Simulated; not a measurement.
# CdHg3, space group Fm-3m: a run that restarts from a saved state

Program: the Python package of the program (0.2.0).

Contents of `cdhg3.xyz`:
```text
4
Lattice="0.0 3.67287538 3.67287538 3.67287538 0.0 3.67287538 3.67287538 3.67287538 0.0" Properties=species:S:1:pos:R:3 pbc="T T T"
Cd    0.00000000    0.00000000    0.00000000
Hg    1.83643769    1.83643769    1.83643769
Hg    5.50931307    5.50931307    5.50931307
Hg    3.67287538    3.67287538    3.67287538
```

Run as a notebook:

**Cell 1**
```python
import dft as az
```

**Cell 2**
```python
structure = az.Crystal.from_extxyz('cdhg3.xyz')
```

**Cell 3**
```python
structure.resolved().sites[-1]
```
Output:
```text
Site(symbol='Hg', position=(0.5, 0.5, 0.5), moment=None, axis=None, held=None, saved=None)
```

**Cell 4**
```python
calculation = structure.calculation().basis(550).occupations('Fermi-Dirac').functional('LDA')
coarse = calculation.kpoints(*(3, 3, 3)).checkpoint(write='state').run().report
warm = calculation.kpoints(*(5, 5, 5)).checkpoint(read='state').run().report
cold = calculation.kpoints(*(5, 5, 5)).run().report
for label, report in (('coarse', coarse), ('fine, from the saved density', warm), ('fine, fresh start', cold)):
    print(f'{label:30s} F = {report["free_energy_ev"]:.5f} eV  iterations {report["n_iterations"]}')
```
Output:
```text
coarse                         F = -48684.30264 eV  iterations 6
fine, from the saved density   F = -48684.83865 eV  iterations 6
fine, fresh start              F = -48684.83865 eV  iterations 7
```

Absolute energies stand on the zero of these potentials, so only differences at equal settings mean something. A total without «per atom» is that of the cell as typed. Spin-orbit coupling, which matters for elements this heavy, is left out. The structure comes from a database of computed cells and needn't be a stable or known phase. Wall time of the script: 7.3 s on 1 thread of Arm Neoverse V1, on a shared host, peak memory 0.44 GiB.

(Lines on the test bed's own set-up are left out of the output.)
